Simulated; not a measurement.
# Ta (P6_3/mmc): cell relaxations under several functionals from a Python script

A script is to give cell relaxations under several functionals; the system is Ta (P6_3/mmc).

This is Ta in the hcp structure; at room conditions it is bcc.

All numbers are computed with the Python package of the program. The levels of theory stand in the script.

## Step 1: The system

It takes space group P6_3/mmc (No. 194, hexagonal). Conventional cell: a = 2.900 Å, b = 2.900 Å, c = 5.166 Å, α = 90.00°, β = 90.00°, γ = 120.00°. Ta (site symmetry -6m2) is surrounded by 12 Ta at 2.90 to 3.08 Å.

The script holds or builds the structure itself.

## Step 2: Script

lattice_ta.py reads:

```python
# -*- coding: utf-8 -*-
'''Relaxed cell of Ta under several functionals.'''

import dft as az
import numpy as np

def edges_and_angles(cell):
    cell = np.asarray(cell)
    a, b, c = np.linalg.norm(cell, axis=1)
    cosines = cell[1] @ cell[2] / (b * c), cell[0] @ cell[2] / (a * c), cell[0] @ cell[1] / (a * b)
    return (a, b, c, *np.degrees(np.arccos(cosines)))

ta = (
    az.Lattice.of([2.900372, 0.0, 0.0], [-1.450186, 2.511796, 0.0], [0.0, 0.0, 5.166274])
    .atom('Ta', [2 / 3, 1 / 3, 0.75])
    .atom('Ta', [1 / 3, 2 / 3, 0.25])
)

job = (
    ta.calculation()
    .basis(510)
    .kpoints(density=4.1)
    .occupations('fermi_dirac')
    .relax(cell=True, max_steps=100)
)

levels = [('pbesol', 'none'), ('pbesol', 'd3bj'), ('blyp', 'd3bj')]
print('level            a       b       c    alpha   beta  gamma  V/atom  steps')
for name, dispersion in levels:
    seen = []
    run = job.functional(name, dispersion=dispersion).session().plan()
    outcome = run.execute(on_event=lambda e: seen.append(e) if e['event'] == 'relax_step' else None)
    cell = outcome.lattice.cell_ang
    label = name if dispersion == 'none' else f'{name}+{dispersion}'
    print('{:13s} {:7.4f} {:7.4f} {:7.4f} {:6.2f} {:6.2f} {:6.2f}'.format(label, *edges_and_angles(cell)), f'{abs(np.linalg.det(cell)) / len(outcome.lattice.sites):7.3f} {len(seen):5d}')
```

## Step 3: The calls as engine input

The package turns the script's settings into the engine's input (first run):

```yaml
crystal:
  lattice:
    - [2.900372, 0.0, 0.0]
    - [-1.450186, 2.511796, 0.0]
    - [0.0, 0.0, 5.166274]
  atoms:
    - { symbol: Ta, position: [0.6666666666666666, 0.3333333333333333, 0.75] }
    - { symbol: Ta, position: [0.3333333333333333, 0.6666666666666666, 0.25] }
basis:
  ecutwfc: 510.0
kpoints:
  mp_grid:
    kspacing: 0.24390243902439027
hamiltonian:
  xc: pbesol
  dispersion: none
scf:
  occupations:
    method: fermi_dirac
relax:
  max_steps: 100
  cell: {}
```

## Step 4: Running it

The run is started by

```sh
$ python lattice_ta.py
```

Output:

```text
level            a       b       c    alpha   beta  gamma  V/atom  steps
pbesol         2.8626  2.8626  5.1091  90.00  90.00 120.00  18.129     5
pbesol+d3bj    2.8345  2.8345  5.0468  90.00  90.00 120.00  17.558     5
blyp+d3bj      2.8526  2.8526  5.0963  90.00  90.00 120.00  17.957     5
```

Run time: 32 s. Hardware: 1 thread of Arm Neoverse V1, shared host; peak memory 0.44 GiB.

## Step 5: What changed from run to run

The engine's inputs for the other runs:

Run 2, against run 1:

```diff
@@ -16 +16 @@
-  dispersion: none
+  dispersion: d3bj
```

Run 3, against run 1:

```diff
@@ -15,2 +15,2 @@
-  xc: pbesol
-  dispersion: none
+  xc: blyp
+  dispersion: d3bj
```

## Step 6: The engine's runs

From the records of these 3 runs:

| run | functional | dispersion | energy (eV/atom) | final volume (Å³/atom) | pressure (GPa) | SCF cycles in all | CPU time (s) |
| --- | --- | --- | --- | --- | --- | --- | --- |
| 1 | pbesol | none | -9806.2280 | 18.13 | -0.02 | 32 | 10 |
| 2 | pbesol | d3bj | -9806.9634 | 17.56 | -0.04 | 33 | 10 |
| 3 | blyp | d3bj | -9957.4622 | 17.96 | -0.03 | 33 | 11 |

Energies are free energies F = E - TS of the smeared occupations. Totals hang on method, basis and potentials, so only like runs compare.

## Step 7: The relaxation of run 1, step by step

The steps of the relaxation:

| step | energy from step 1 (eV/cell) | largest force component (eV/Å) | pressure (GPa) | volume (Å³) |
| --- | --- | --- | --- | --- |
| 1 | 0.0000 | 0.0000 | -7.05 | 37.64 |
| 2 | 0.1909 | 0.0000 | 23.19 | 32.94 |
| 3 | -0.0311 | 0.0000 | -0.99 | 36.43 |
| 4 | -0.0316 | 0.0000 | -0.02 | 36.26 |
| 5 | -0.0316 | 0.0000 | -0.02 | 36.26 |

Step 1 is the start. Step 5 repeats the geometry before it on a plane-wave basis chosen anew for that cell, so its energy need not be comparable with the rows above. Step 2 was tried and not accepted.

|  | before | after | change |
| --- | --- | --- | --- |
| a (Å) | 2.900 | 2.863 | -1.3 % |
| b (Å) | 2.900 | 2.863 | -1.3 % |
| c (Å) | 5.166 | 5.109 | -1.1 % |
| volume (Å³/atom) | 18.82 | 18.13 | -3.7 % |
| shortest distance (Å) | 2.900 | 2.863 | -1.3 % |
| space group (0.01 Å) | P6_3/mmc | P6_3/mmc | same |

Forces and stress were held to the start's 24 operations: a distortion of lower symmetry was not tested.

## Step 8: How the relaxation of run 3 went

Step by step:

| step | energy from step 1 (eV/cell) | largest force component (eV/Å) | pressure (GPa) | volume (Å³) |
| --- | --- | --- | --- | --- |
| 1 | 0.0000 | 0.0000 | -8.76 | 37.64 |
| 2 | 0.1836 | 0.0000 | 24.04 | 32.54 |
| 3 | -0.0488 | 0.0000 | -1.27 | 36.13 |
| 4 | -0.0497 | 0.0000 | -0.03 | 35.91 |
| 5 | -0.0496 | 0.0000 | -0.03 | 35.91 |

Step 1 is the start. Step 5 repeats the geometry before it on a plane-wave basis chosen anew for that cell, so its energy need not be comparable with the rows above. Step 2 was tried and not accepted.

|  | before | after | change |
| --- | --- | --- | --- |
| a (Å) | 2.900 | 2.853 | -1.6 % |
| b (Å) | 2.900 | 2.853 | -1.6 % |
| c (Å) | 5.166 | 5.096 | -1.4 % |
| volume (Å³/atom) | 18.82 | 17.96 | -4.6 % |
| shortest distance (Å) | 2.900 | 2.853 | -1.6 % |
| space group (0.01 Å) | P6_3/mmc | P6_3/mmc | same |

The run keeps the 24 symmetry operations of the start, so it could not have lowered the symmetry.

## Step 9: What came out

| quantity | value |
| --- | --- |
| runs compared | 3 |
| relaxed volume | 17.56 (pbesol d3bj) to 18.13 Å³/atom (pbesol) |

From smallest to largest: PBEsol+D3BJ (17.56 Å³ an atom, -6.7 % against the start), BLYP+D3BJ (17.96 Å³ an atom, -4.6 % against the start) and PBEsol (18.13 Å³ an atom, -3.7 % against the start). The spread is 3.3 % in volume. In run 1, over 2 moves the cell shrank by 3.7 % in volume, and the space group stayed P6_3/mmc. In run 3, the volume shrank by 4.6 % over 2 moves, and the space group stayed P6_3/mmc. Caveats:
- No spin polarisation was allowed.
- Forces vanish by symmetry, so the ions can't move, and the end may be a saddle.
- BLYP and dispersion corrections can be off by several per cent in the lattices of metals, and by several GPa in the pressure at a fixed cell.
- The mesh is modest for a metal, so energies can be off by several to tens of meV an atom and pressures by half a GPa or more; differences at equal mesh fare better.
- Spin-orbit coupling, which matters for elements this heavy, is left out.
- This isn't the structure that Ta takes at ambient conditions. Whether this is the phase that is stable at ambient conditions was not tested.
